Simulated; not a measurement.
**NiBi (P6_3/mmc): equation of state with a fit**

Aim: an equation of state with a fit, for NiBi (P6_3/mmc), run from a script.

Computed with an electronic-structure code, driven from Python. Level of theory: DFT PBEsol, plane waves, PAW.

**1. Starting point**

The structure is hexagonal, space group P6_3/mmc (No. 194). Conventional cell: a = 4.118 Å, b = 4.118 Å, c = 5.244 Å, α = 90.00°, β = 90.00°, γ = 120.00°. Ni (site symmetry -3m) has 2 Ni at 2.62 Å and 6 Bi at 2.71 Å in its first shell of neighbours. Around Bi (site symmetry -6m2) lie 6 Ni at 2.71 Å.

The script holds or builds the structure itself.

**2. Script**

The input, eos_nibi.py:

```python
'''Energy against volume for NiBi, with a fit.'''

import logging
import sys
import warnings

import dft as az
import numpy as np

logging.basicConfig(stream=sys.stdout, format='%(levelname)s:%(name)s:%(message)s')
logger = logging.getLogger('dft_job')
logger.setLevel(logging.INFO)

config = {
    'xc': 'pbesol',
    'filling': 'fermi_dirac',
    'smearing_width': 0.1,
    'ecut': 500,
    'kmesh': (8, 8, 5),
}

vectors0 = np.array([
    [4.11793802, 0.0, 0.0],
    [-2.05896901, 3.56623894, 0.0],
    [0.0, 0.0, 5.24380966],
])
sites = [
    ('Ni', (0.0, 0.0, 0.5), 2.0),
    ('Ni', (0.0, 0.0, 0.0), 2.0),
    ('Bi', (1 / 3, 2 / 3, 0.25), 0.0),
    ('Bi', (2 / 3, 1 / 3, 0.75), 0.0),
]


def crystal_on(cell):
    crystal = az.Crystal(lattice=az.Lattice.of(cell))
    for symbol, position, moment in sites:
        crystal = crystal.atom(symbol, position, moment=moment or None)
    return crystal

warnings.simplefilter('ignore', az.DeckWarning)

# scale the volume, keep shape and fractions
volumes, energies, pressures = [], [], []
for scale in np.linspace(0.88, 1.12, 7):
    cell = vectors0 * scale ** (1 / 3)
    base = crystal_on(cell).calculation()
    base = base.functional(config['xc']).pseudopotentials('paw')
    base = base.occupations(config['filling'], width=config['smearing_width'])
    base = base.spin(az.SpinTreatment.COLLINEAR).basis(config['ecut'])
    base = base.kpoints(*config['kmesh'])
    base = base.stress()
    r = base.run(threads=1).report
    volumes.append(abs(np.linalg.det(cell)) / len(sites))
    energies.append(r['free_energy_ev'] / len(sites))
    pressures.append(np.trace(r['stress_gpa']) / 3)
    logger.info(f'V = {volumes[-1]:8.4f} A^3/atom  F = {energies[-1]:.5f} eV/atom  P = {pressures[-1]:8.3f} GPa')

# third-order Birch-Murnaghan: a cubic in V^(-2/3)
x = np.array(volumes) ** (-2 / 3)
poly = np.polynomial.Polynomial.fit(x, energies, 3).convert()
roots = poly.deriv().roots()
x0 = min((r.real for r in roots if abs(r.imag) < 1e-9 and poly.deriv(2)(r.real) > 0), key=lambda r: abs(r - x.mean()))
v0 = x0 ** -1.5
b0 = 4 / 9 * poly.deriv(2)(x0) * v0 ** (-7 / 3) * 160.21766
b1 = 4 + 2 / 3 * x0 * poly.deriv(3)(x0) / poly.deriv(2)(x0)
logger.info(f'V0 = {v0:.4f} A^3/atom, B0 = {b0:.1f} GPa, dB/dP = {b1:.2f}')
```

**3. The input behind the calls**

The package turns the script's settings into the engine's input (first run):

```yaml
crystal:
  lattice:
    - [3.9461539998363615, 0.0, 0.0]
    - [-1.9730769999181808, 3.4174696144293066, 0.0]
    - [0.0, 0.0, 5.025058746316329]
  atoms:
    - { symbol: Ni, position: [0.0, 0.0, 0.5], spin: 2.0 }
    - { symbol: Ni, position: [0.0, 0.0, 0.0], spin: 2.0 }
    - { symbol: Bi, position: [0.3333333333333333, 0.6666666666666666, 0.25] }
    - { symbol: Bi, position: [0.6666666666666666, 0.3333333333333333, 0.75] }
basis:
  ecutwfc: 500.0
kpoints:
  mp_grid:
    grid: [8, 8, 5]
hamiltonian:
  xc: pbesol
  pseudopotentials:
    kind: paw
magnetization:
  spin_polarized: true
scf:
  occupations:
    method: fermi_dirac
    width: 0.1
output:
  stress: true
```

**4. The run**

Run with:

```sh
$ python eos_nibi.py
```

What it wrote:

```text
RunWarning: the starting moments were not kept: the SCF closed with an absolute magnetisation of 6.2e-7 μB, where they sum to 4 μB in size (2 sites). That is at most 0.1 of that sum. Measured as dr2_m measures the in/out step, that magnetisation stands 3.5e-13 eV from none, at or under the dr2_threshold of 1.0e-7 eV: it is no larger than a step whose dr2_m would equal this threshold. The system may hold no moment; this SCF shows only that its start led to no more than that. To try another start: raise the starting moments (crystal.atoms[].spin, magnetization.per_species, magnetization.initial_magnetization, or on a non-collinear deck that types none of these the spinor_matrix: blocks that [...]
INFO:dft_job:V =  16.9418 A^3/atom  F = -9023.46890 eV/atom  P =   14.858 GPa
INFO:dft_job:V =  17.7119 A^3/atom  F = -9023.52265 eV/atom  P =    7.796 GPa
INFO:dft_job:V =  18.4820 A^3/atom  F = -9023.54629 eV/atom  P =    2.267 GPa
INFO:dft_job:V =  19.2521 A^3/atom  F = -9023.54637 eV/atom  P =   -2.061 GPa
INFO:dft_job:V =  20.0221 A^3/atom  F = -9023.52798 eV/atom  P =   -5.453 GPa
INFO:dft_job:V =  20.7922 A^3/atom  F = -9023.49512 eV/atom  P =   -8.115 GPa
INFO:dft_job:V =  21.5623 A^3/atom  F = -9023.45089 eV/atom  P =  -10.204 GPa
INFO:dft_job:V0 = 18.8623 A^3/atom, B0 = 106.0 GPa, dB/dP = 4.95
```

(Warnings from the package without file and line, shortened, repeats left out.)

It took 2 min on 1 thread of Intel Xeon Platinum 8375C at 2.90GHz (Ice Lake), shared host; peak memory 0.61 GiB.

**5. What changed from run to run**

The engine's inputs for some of the other runs:

Run 2, against run 1:

```diff
@@ -3,3 +3,3 @@
-    - [3.9461539998363615, 0.0, 0.0]
-    - [-1.9730769999181808, 3.4174696144293066, 0.0]
-    - [0.0, 0.0, 5.025058746316329]
+    - [4.0050605053138, 0.0, 0.0]
+    - [-2.0025302526569, 3.468484144670577, 0.0]
+    - [0.0, 0.0, 5.100070682134499]
```

Run 4, against run 1:

```diff
@@ -3,3 +3,3 @@
-    - [3.9461539998363615, 0.0, 0.0]
-    - [-1.9730769999181808, 3.4174696144293066, 0.0]
-    - [0.0, 0.0, 5.025058746316329]
+    - [4.11793802, 0.0, 0.0]
+    - [-2.05896901, 3.56623894, 0.0]
+    - [0.0, 0.0, 5.24380966]
```

Run 7, against run 1:

```diff
@@ -3,3 +3,3 @@
-    - [3.9461539998363615, 0.0, 0.0]
-    - [-1.9730769999181808, 3.4174696144293066, 0.0]
-    - [0.0, 0.0, 5.025058746316329]
+    - [4.276473776127683, 0.0, 0.0]
+    - [-2.1382368880638416, 3.7035349323483464, 0.0]
+    - [0.0, 0.0, 5.445690146155969]
```

**6. Run by run**

From the records of these 7 runs:

```csv
run,volume (Å³/atom),energy from run 4 (meV/atom),pressure (GPa),SCF cycles,CPU time (s)
1,16.942,77.47,14.86,13,16
2,17.712,23.71,7.80,13,16
3,18.482,0.07,2.27,13,16
4,19.252,0.00,-2.06,12,16
5,20.022,18.39,-5.45,13,17
6,20.792,51.25,-8.11,13,17
7,21.562,95.47,-10.20,13,18
```

Energies are free energies F = E - TS of the smeared occupations. 

**7. Summary of results**

| quantity | value |
| --- | --- |
| runs compared | 7 |
| range of energy | 95.47 meV/atom |
| lowest point, volume (Å³/atom) | 19.252 |
| equilibrium volume (fit) | 18.86 Å³/atom |
| bulk modulus (fit) | 106 GPa |

A third-order Birch-Murnaghan fit through the 7 points has its minimum at 18.86 Å³ an atom, 2.0 % below the typed cell, with a bulk modulus of 106 GPa and dB/dP = 5.0. From that minimum the energy rises by 80.0 meV an atom on the compressed side and 98.0 meV on the expanded side. Reading the output:
- The SCF didn't keep the moments it started from (some shrank, vanished or turned); what is printed is the state reached.
- Shape and fractional positions are held along the curve, so the bulk modulus is an upper value where they are free to relax.
- The mesh is modest for a metal, so energies can be off by several to tens of meV an atom and pressures by half a GPa or more; differences at equal mesh fare better.
- Pressure is positive in compression.
- Spin-orbit coupling, which matters for elements this heavy, is left out.
- This cell is a computed structure, which may not be the phase found in nature.
- The script silences the warnings on its input, which a real study should read. The starting moments were not kept in at least one run, so it stands on a weaker or other magnetic state than the one typed.
